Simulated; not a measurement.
# RuSiH₂ (singlet): one geometry, many settings

Aim: run RuSiH₂ (singlet) at one geometry under a spread of methods and options, and see what each costs and gives.

The runs use an electronic-structure code, Gaussian basis; the settings change from run to run.

21 further runs of the same task are left out: 8 that didn't finish, 13 set aside as unsound or not needed. Runs told in other sessions of the task aren't counted.

**1. The system**

The geometry is a PBE0/def2-TZVP stationary point (not a proven minimum) of the parent state, kept for this charge and spin. No spin-orbit coupling is included. Elements past krypton take def2 core potentials.

4 atoms, charge 0, spin multiplicity 1.

Atoms are counted from 1 here; the program's logs count them from 0.

Bond lengths: Ru1–Si2 2.173 Å, Si2–H3 1.502 Å, Si2–H4 1.502 Å. Angles: Ru1–Si2–H3 128.4°, Ru1–Si2–H4 128.4°, H3–Si2–H4 103.2°.

**2. CCSD(T) on RHF/def2-SVP**

Input file in.yaml:

```yaml
crystal:
  periodic: [false, false, false]
  atoms:
    - {symbol: Ru, position_ang: [0.000000, 0.000000, 0.512908]}
    - {symbol: Si, position_ang: [0.000000, 0.000000, -1.659692]}
    - {symbol: H, position_ang: [0.000000, 1.176953, -2.592592]}
    - {symbol: H, position_ang: [0.000000, -1.176953, -2.592592]}
basis:
  gaussian: {orbitals: def2-SVP}
magnetization: {spin_polarized: false}
correlation: {method: ccsd_t, electrons: outside_noble_gas, diis_vectors: 1}
scf: {omitted_lower_state_checks: [cluster_reference]}
```

Launch:

```
> dft run in.yaml --threads 1 --pin off --events-out ev --progress --plain --max-ram 2393MiB
```

The log of the run:

```text
Functional definition: HF
  name "HF"
  cite "Fock, Z. Phys. 61, 126 (1930) doi:10.1007/BF01340294"
  parent pbe
  exchange = exact_x
  correlation = 0
these checks for a lower state are left out or cut short: cluster_reference
602 factors; integrals over basis functions are off by at most 1.2e-3 eV
mean field evaluation 1: about -10437.6530 eV, gradient 5.9e1 eV
mean field evaluation 2: about -10437.6588 eV, gradient 5.9e1 eV
mean field evaluation 4: about -10446.9252 eV, gradient 5.1e0 eV
mean field evaluation 8: about -10447.2694 eV, gradient 7.4e-1 eV
mean field evaluation 16: about -10448.0185 eV, gradient 9.2e-1 eV
mean field evaluation 32: about -10444.6267 eV, gradient 2.4e-6 eV
mean field evaluation 64: about -10447.9902 eV, gradient 1.4e0 eV
mean field evaluation 96: about -10444.8064 eV, gradient 3.3e0 eV
mean field evaluation 128: about -10448.0300 eV, gradient 8.9e-1 eV
mean field evaluation 160: about -10442.4770 eV, gradient 5.4e0 eV
mean field evaluation 192: about -10447.5160 eV, gradient 1.7e0 eV
mean field -10448.03106258 eV, -383.9580596200 hartree, gradient 1.7e-6 eV, S^2 0.000000; 13 other end points of the search recorded, 0 dependent functions left out; unrestricted orbitals would lower it
9 core orbitals not correlated: weight in the atoms' cores, before any rotation towards them, 0.999 or more for the frozen orbitals, at most 0.000 for the correlated occupied ones
reference -10448.03106258 eV, -383.9580596200 hartree; 7, 7 occupied and 43, 43 virtual orbitals, 602 factors
second order -8.46384642 eV of doubles, -0.00000000 eV of singles
cycle   1  -8.20557969 eV  change    2.6e-1 eV  update   1.6e-1
cycle   2  -8.59642626 eV  change   -3.9e-1 eV  update   7.2e-2
cycle   3  -8.66974648 eV  change   -7.3e-2 eV  update   4.5e-2
cycle   4  -8.77892201 eV  change   -1.1e-1 eV  update   3.1e-2
cycle   5  -8.83162275 eV  change   -5.3e-2 eV  update   2.0e-2
cycle   6  -8.83415313 eV  change   -2.5e-3 eV  update   1.0e-2
cycle   7  -8.83258072 eV  change    1.6e-3 eV  update   8.0e-3
cycle   8  -8.83985856 eV  change   -7.3e-3 eV  update   6.3e-3
cycle   9  -8.84275455 eV  change   -2.9e-3 eV  update   5.1e-3
cycle  10  -8.84902697 eV  change   -6.3e-3 eV  update   3.6e-3
cycle  11  -8.84806031 eV  change    9.7e-4 eV  update   3.1e-3
cycle  12  -8.85005228 eV  change   -2.0e-3 eV  update   2.8e-3
cycle  13  -8.85142387 eV  change   -1.4e-3 eV  update   2.6e-3
cycle  14  -8.85444107 eV  change   -3.0e-3 eV  update   2.3e-3
cycle  15  -8.85331554 eV  change    1.1e-3 eV  update   2.1e-3
cycle  16  -8.85399261 eV  change   -6.8e-4 eV  update   2.0e-3
cycle  17  -8.85396611 eV  change    2.6e-5 eV  update   2.0e-3
cycle  18  -8.85585261 eV  change   -1.9e-3 eV  update   1.9e-3
cycle  19  -8.85483265 eV  change    1.0e-3 eV  update   1.7e-3
cycle  20  -8.85558239 eV  change   -7.5e-4 eV  update   1.7e-3
cycle  21  -8.85534928 eV  change    2.3e-4 eV  update   1.6e-3
cycle  22  -8.85596388 eV  change   -6.1e-4 eV  update   1.6e-3
cycle  23  -8.85527126 eV  change    6.9e-4 eV  update   1.5e-3
cycle  24  -8.85629009 eV  change   -1.0e-3 eV  update   1.4e-3
cycle  25  -8.85577503 eV  change    5.2e-4 eV  update   1.3e-3
cycle  26  -8.85604045 eV  change   -2.7e-4 eV  update   1.3e-3
cycle  27  -8.85575782 eV  change    2.8e-4 eV  update   1.3e-3
cycle  28  -8.85662209 eV  change   -8.6e-4 eV  update   1.2e-3
cycle  29  -8.85591385 eV  change    7.1e-4 eV  update   1.1e-3
cycle  30  -8.85635411 eV  change   -4.4e-4 eV  update   1.1e-3
cycle  31  -8.85619865 eV  change    1.6e-4 eV  update   1.1e-3
cycle  32  -8.85658684 eV  change   -3.9e-4 eV  update   1.1e-3
cycle  33  -8.85607319 eV  change    5.1e-4 eV  update   1.0e-3
cycle  34  -8.85670615 eV  change   -6.3e-4 eV  update   9.4e-4
cycle  35  -8.85638067 eV  change    3.3e-4 eV  update   9.1e-4
cycle  36  -8.85654445 eV  change   -1.6e-4 eV  update   8.9e-4
cycle  37  -8.85632372 eV  change    2.2e-4 eV  update   8.7e-4
cycle  38  -8.85686924 eV  change   -5.5e-4 eV  update   8.3e-4
cycle  39  -8.85639106 eV  change    4.8e-4 eV  update   7.8e-4
cycle  40  -8.85667230 eV  change   -2.8e-4 eV  update   7.5e-4
cycle  41  -8.85656391 eV  change    1.1e-4 eV  update   7.3e-4
cycle  42  -8.85681615 eV  change   -2.5e-4 eV  update   7.2e-4
cycle  43  -8.85644405 eV  change    3.7e-4 eV  update   6.9e-4
cycle  44  -8.85686185 eV  change   -4.2e-4 eV  update   6.4e-4
cycle  45  -8.85664494 eV  change    2.2e-4 eV  update   6.2e-4
cycle  46  -8.85675031 eV  change   -1.1e-4 eV  update   6.1e-4
cycle  47  -8.85658639 eV  change    1.6e-4 eV  update   5.9e-4
cycle  48  -8.85694796 eV  change   -3.6e-4 eV  update   5.7e-4
cycle  49  -8.85661930 eV  change    3.3e-4 eV  update   5.3e-4
cycle  50  -8.85680485 eV  change   -1.9e-4 eV  update   5.1e-4
cycle  51  -8.85672915 eV  change    7.6e-5 eV  update   5.0e-4
cycle  52  -8.85689588 eV  change   -1.7e-4 eV  update   4.9e-4
cycle  53  -8.85663319 eV  change    2.6e-4 eV  update   4.7e-4
cycle  54  -8.85691283 eV  change   -2.8e-4 eV  update   4.4e-4
cycle  55  -8.85676552 eV  change    1.5e-4 eV  update   4.3e-4
cycle  56  -8.85683572 eV  change   -7.0e-5 eV  update   4.2e-4
cycle  57  -8.85671814 eV  change    1.2e-4 eV  update   4.1e-4
cycle  58  -8.85695873 eV  change   -2.4e-4 eV  update   3.9e-4
cycle  59  -8.85673339 eV  change    2.3e-4 eV  update   3.7e-4
cycle  60  -8.85685862 eV  change   -1.3e-4 eV  update   3.5e-4
cycle  61  -8.85680546 eV  change    5.3e-5 eV  update   3.5e-4
cycle  62  -8.85691713 eV  change   -1.1e-4 eV  update   3.4e-4
cycle  63  -8.85673238 eV  change    1.8e-4 eV  update   3.2e-4
cycle  64  -8.85692290 eV  change   -1.9e-4 eV  update   3.1e-4
cycle  65  -8.85682157 eV  change    1.0e-4 eV  update   2.9e-4
cycle  66  -8.85686923 eV  change   -4.8e-5 eV  update   2.9e-4
cycle  67  -8.85678554 eV  change    8.4e-5 eV  update   2.8e-4
cycle  68  -8.85694877 eV  change   -1.6e-4 eV  update   2.7e-4
cycle  69  -8.85679338 eV  change    1.6e-4 eV  update   2.5e-4
cycle  70  -8.85687832 eV  change   -8.5e-5 eV  update   2.5e-4
cycle  71  -8.85684142 eV  change    3.7e-5 eV  update   2.4e-4
cycle  72  -8.85691852 eV  change   -7.7e-5 eV  update   2.4e-4
cycle  73  -8.85678683 eV  change    1.3e-4 eV  update   2.2e-4
cycle  74  -8.85691795 eV  change   -1.3e-4 eV  update   2.1e-4
cycle  75  -8.85684876 eV  change    6.9e-5 eV  update   2.0e-4
cycle  76  -8.85688135 eV  change   -3.3e-5 eV  update   2.0e-4
cycle  77  -8.85682183 eV  change    6.0e-5 eV  update   2.0e-4
cycle  78  -8.85693317 eV  change   -1.1e-4 eV  update   1.9e-4
cycle  79  -8.85682525 eV  change    1.1e-4 eV  update   1.8e-4
cycle  80  -8.85688452 eV  change   -5.9e-5 eV  update   1.7e-4
cycle  81  -8.85685854 eV  change    2.6e-5 eV  update   1.7e-4
cycle  82  -8.85691026 eV  change   -5.2e-5 eV  update   1.6e-4
cycle  83  -8.85682013 eV  change    9.0e-5 eV  update   1.6e-4
cycle  84  -8.85691011 eV  change   -9.0e-5 eV  update   1.5e-4
cycle  85  -8.85686149 eV  change    4.9e-5 eV  update   1.4e-4
cycle  86  -8.85688384 eV  change   -2.2e-5 eV  update   1.4e-4
cycle  87  -8.85684215 eV  change    4.2e-5 eV  update   1.4e-4
cycle  88  -8.85691864 eV  change   -7.6e-5 eV  update   1.3e-4
cycle  89  -8.85684371 eV  change    7.5e-5 eV  update   1.2e-4
cycle  90  -8.85688467 eV  change   -4.1e-5 eV  update   1.2e-4
cycle  91  -8.85686684 eV  change    1.8e-5 eV  update   1.2e-4
cycle  92  -8.85690161 eV  change   -3.5e-5 eV  update   1.1e-4
cycle  93  -8.85683697 eV  change    6.5e-5 eV  update   1.1e-4
cycle  94  -8.85690263 eV  change   -6.6e-5 eV  update   1.0e-4
cycle  95  -8.85686724 eV  change    3.5e-5 eV  update   9.8e-5
cycle  96  -8.85688206 eV  change   -1.5e-5 eV  update   9.6e-5
cycle  97  -8.85685471 eV  change    2.7e-5 eV  update   9.4e-5
cycle  98  -8.85690783 eV  change   -5.3e-5 eV  update   9.0e-5
cycle  99  -8.85685275 eV  change    5.5e-5 eV  update   8.4e-5
cycle 100  -8.85688326 eV  change   -3.1e-5 eV  update   8.1e-5
cycle 101  -8.85687060 eV  change    1.3e-5 eV  update   7.9e-5
cycle 102  -8.85689253 eV  change   -2.2e-5 eV  update   7.8e-5
cycle 103  -8.85685081 eV  change    4.2e-5 eV  update   7.5e-5
cycle 104  -8.85689534 eV  change   -4.5e-5 eV  update   7.0e-5
cycle 105  -8.85686902 eV  change    2.6e-5 eV  update   6.7e-5
cycle 106  -8.85687997 eV  change   -1.1e-5 eV  update   6.6e-5
cycle 107  -8.85686214 eV  change    1.8e-5 eV  update   6.5e-5
cycle 108  -8.85689556 eV  change   -3.3e-5 eV  update   6.3e-5
cycle 109  -8.85685995 eV  change    3.6e-5 eV  update   5.9e-5
cycle 110  -8.85688104 eV  change   -2.1e-5 eV  update   5.7e-5
cycle 111  -8.85687145 eV  change    9.6e-6 eV  update   5.6e-5
cycle 112  -8.85688606 eV  change   -1.5e-5 eV  update   5.5e-5
cycle 113  -8.85685884 eV  change    2.7e-5 eV  update   5.3e-5
cycle 114  -8.85688828 eV  change   -2.9e-5 eV  update   5.0e-5
cycle 115  -8.85686996 eV  change    1.8e-5 eV  update   4.8e-5
cycle 116  -8.85687835 eV  change   -8.4e-6 eV  update   4.7e-5
cycle 117  -8.85686602 eV  change    1.2e-5 eV  update   4.6e-5
cycle 118  -8.85688887 eV  change   -2.3e-5 eV  update   4.5e-5
cycle 119  -8.85686441 eV  change    2.4e-5 eV  update   4.2e-5
cycle 120  -8.85687980 eV  change   -1.5e-5 eV  update   4.1e-5
cycle 121  -8.85687234 eV  change    7.5e-6 eV  update   4.0e-5
cycle 122  -8.85688297 eV  change   -1.1e-5 eV  update   3.9e-5
cycle 123  -8.85686373 eV  change    1.9e-5 eV  update   3.8e-5
cycle 124  -8.85688450 eV  change   -2.1e-5 eV  update   3.6e-5
cycle 125  -8.85687136 eV  change    1.3e-5 eV  update   3.5e-5
cycle 126  -8.85687761 eV  change   -6.3e-6 eV  update   3.4e-5
cycle 127  -8.85686965 eV  change    8.0e-6 eV  update   3.3e-5
cycle 128  -8.85688428 eV  change   -1.5e-5 eV  update   3.2e-5
cycle 129  -8.85686654 eV  change    1.8e-5 eV  update   3.1e-5
cycle 130  -8.85687861 eV  change   -1.2e-5 eV  update   3.0e-5
cycle 131  -8.85687296 eV  change    5.7e-6 eV  update   2.9e-5
cycle 132  -8.85687894 eV  change   -6.0e-6 eV  update   2.8e-5
cycle 133  -8.85686640 eV  change    1.3e-5 eV  update   2.7e-5
cycle 134  -8.85688168 eV  change   -1.5e-5 eV  update   2.6e-5
cycle 135  -8.85687108 eV  change    1.1e-5 eV  update   2.5e-5
cycle 136  -8.85687573 eV  change   -4.6e-6 eV  update   2.4e-5
cycle 137  -8.85687001 eV  change    5.7e-6 eV  update   2.4e-5
cycle 138  -8.85688209 eV  change   -1.2e-5 eV  update   2.3e-5
cycle 139  -8.85686802 eV  change    1.4e-5 eV  update   2.2e-5
cycle 140  -8.85687693 eV  change   -8.9e-6 eV  update   2.1e-5
cycle 141  -8.85687315 eV  change    3.8e-6 eV  update   2.0e-5
cycle 142  -8.85687777 eV  change   -4.6e-6 eV  update   2.0e-5
cycle 143  -8.85686762 eV  change    1.0e-5 eV  update   1.9e-5
cycle 144  -8.85687905 eV  change   -1.1e-5 eV  update   1.8e-5
cycle 145  -8.85687176 eV  change    7.3e-6 eV  update   1.7e-5
cycle 146  -8.85687479 eV  change   -3.0e-6 eV  update   1.7e-5
cycle 147  -8.85687003 eV  change    4.8e-6 eV  update   1.7e-5
cycle 148  -8.85687894 eV  change   -8.9e-6 eV  update   1.6e-5
cycle 149  -8.85686967 eV  change    9.3e-6 eV  update   1.5e-5
cycle 150  -8.85687528 eV  change   -5.6e-6 eV  update   1.5e-5
cycle 151  -8.85687290 eV  change    2.4e-6 eV  update   1.5e-5
cycle 152  -8.85687750 eV  change   -4.6e-6 eV  update   1.4e-5
cycle 153  -8.85686970 eV  change    7.8e-6 eV  update   1.4e-5
cycle 154  -8.85687663 eV  change   -6.9e-6 eV  update   1.3e-5
cycle 155  -8.85687290 eV  change    3.7e-6 eV  update   1.3e-5
cycle 156  -8.85687474 eV  change   -1.8e-6 eV  update   1.2e-5
cycle 157  -8.85687039 eV  change    4.4e-6 eV  update   1.2e-5
cycle 158  -8.85687687 eV  change   -6.5e-6 eV  update   1.2e-5
cycle 159  -8.85687079 eV  change    6.1e-6 eV  update   1.1e-5
cycle 160  -8.85687428 eV  change   -3.5e-6 eV  update   1.1e-5
cycle 161  -8.85687245 eV  change    1.8e-6 eV  update   1.0e-5
cycle 162  -8.85687624 eV  change   -3.8e-6 eV  update   1.0e-5
cycle 163  -8.85687030 eV  change    5.9e-6 eV  update   9.7e-6
cycle 164  -8.85687498 eV  change   -4.7e-6 eV  update   9.3e-6
cycle 165  -8.85687248 eV  change    2.5e-6 eV  update   9.0e-6
cycle 166  -8.85687400 eV  change   -1.5e-6 eV  update   8.9e-6
cycle 167  -8.85687074 eV  change    3.3e-6 eV  update   8.7e-6
cycle 168  -8.85687536 eV  change   -4.6e-6 eV  update   8.4e-6
cycle 169  -8.85687155 eV  change    3.8e-6 eV  update   7.9e-6
perturbative correction -0.56056100 eV, -0.0206002367 hartree
Total energy: -10457.44849513 eV, -384.3041438828 hartree
Checks for a lower state left out: cluster_reference
```

Wall time 6 s (1 thread of Arm Neoverse V2, shared host).

From the report: correlation -9.4174 eV; T1 0.053; largest double amplitude 0.12.

**3. CCSD(T) on RHF/def2-SVP**

in.yaml: that of step 2 with these lines changed.

```diff
@@ -10,3 +10,3 @@
 magnetization: {spin_polarized: false}
-correlation: {method: ccsd_t, electrons: outside_noble_gas, diis_vectors: 1}
+correlation: {method: ccsd_t, electrons: valence}
 scf: {omitted_lower_state_checks: [cluster_reference]}
```

Same command.

The log of the run:

```text
Functional definition: HF
  name "HF"
  cite "Fock, Z. Phys. 61, 126 (1930) doi:10.1007/BF01340294"
  parent pbe
  exchange = exact_x
  correlation = 0
these checks for a lower state are left out or cut short: cluster_reference
602 factors; integrals over basis functions are off by at most 1.2e-3 eV
mean field evaluation 1: about -10437.6530 eV, gradient 5.9e1 eV
mean field evaluation 2: about -10437.6588 eV, gradient 5.9e1 eV
mean field evaluation 4: about -10446.9252 eV, gradient 5.1e0 eV
mean field evaluation 8: about -10447.2694 eV, gradient 7.4e-1 eV
mean field evaluation 16: about -10448.0185 eV, gradient 9.2e-1 eV
mean field evaluation 32: about -10444.6267 eV, gradient 2.4e-6 eV
mean field evaluation 64: about -10447.9902 eV, gradient 1.4e0 eV
mean field evaluation 96: about -10444.8064 eV, gradient 3.3e0 eV
mean field evaluation 128: about -10448.0300 eV, gradient 8.9e-1 eV
mean field evaluation 160: about -10442.4770 eV, gradient 5.4e0 eV
mean field evaluation 192: about -10447.5160 eV, gradient 1.7e0 eV
mean field -10448.03106258 eV, -383.9580596200 hartree, gradient 1.7e-6 eV, S^2 0.000000; 13 other end points of the search recorded, 0 dependent functions left out; unrestricted orbitals would lower it
5 core orbitals not correlated: weight in the atoms' cores, before any rotation towards them, 1.000 or more for the frozen orbitals, at most 0.000 for the correlated occupied ones
reference -10448.03106258 eV, -383.9580596200 hartree; 11, 11 occupied and 43, 43 virtual orbitals, 602 factors
second order -12.74135023 eV of doubles, -0.00000000 eV of singles
cycle   1  -11.90953253 eV  change    8.3e-1 eV  update   1.9e-1
cycle   2  -12.51209529 eV  change   -6.0e-1 eV  update   9.8e-2
cycle   3  -12.77426083 eV  change   -2.6e-1 eV  update   5.3e-2
cycle   4  -12.78701812 eV  change   -1.3e-2 eV  update   2.8e-2
cycle   5  -12.77425990 eV  change    1.3e-2 eV  update   1.4e-2
cycle   6  -12.79058506 eV  change   -1.6e-2 eV  update   5.9e-3
cycle   7  -12.79098664 eV  change   -4.0e-4 eV  update   3.1e-3
cycle   8  -12.79075254 eV  change    2.3e-4 eV  update   1.7e-3
cycle   9  -12.79243357 eV  change   -1.7e-3 eV  update   1.0e-3
cycle  10  -12.79187485 eV  change    5.6e-4 eV  update   6.5e-4
cycle  11  -12.79166534 eV  change    2.1e-4 eV  update   5.3e-4
cycle  12  -12.79205145 eV  change   -3.9e-4 eV  update   4.4e-4
cycle  13  -12.79188413 eV  change    1.7e-4 eV  update   4.1e-4
cycle  14  -12.79199906 eV  change   -1.1e-4 eV  update   3.7e-4
cycle  15  -12.79190201 eV  change    9.7e-5 eV  update   3.3e-4
cycle  16  -12.79122590 eV  change    6.8e-4 eV  update   2.7e-4
cycle  17  -12.79135362 eV  change   -1.3e-4 eV  update   1.8e-4
cycle  18  -12.79136495 eV  change   -1.1e-5 eV  update   9.2e-5
cycle  19  -12.79143606 eV  change   -7.1e-5 eV  update   5.3e-5
cycle  20  -12.79145230 eV  change   -1.6e-5 eV  update   3.4e-5
cycle  21  -12.79139978 eV  change    5.3e-5 eV  update   1.9e-5
cycle  22  -12.79138588 eV  change    1.4e-5 eV  update   9.2e-6
perturbative correction -0.69612860 eV, -0.0255822541 hartree
Total energy: -10461.51857706 eV, -384.4537166348 hartree
Checks for a lower state left out: cluster_reference
```

Run time: 4.2 s. Hardware: 1 thread of Arm Neoverse V2, shared host.

From the report: correlation -13.4875 eV; T1 0.042; largest double amplitude 0.10.

(Continued in part 2 of 2.)
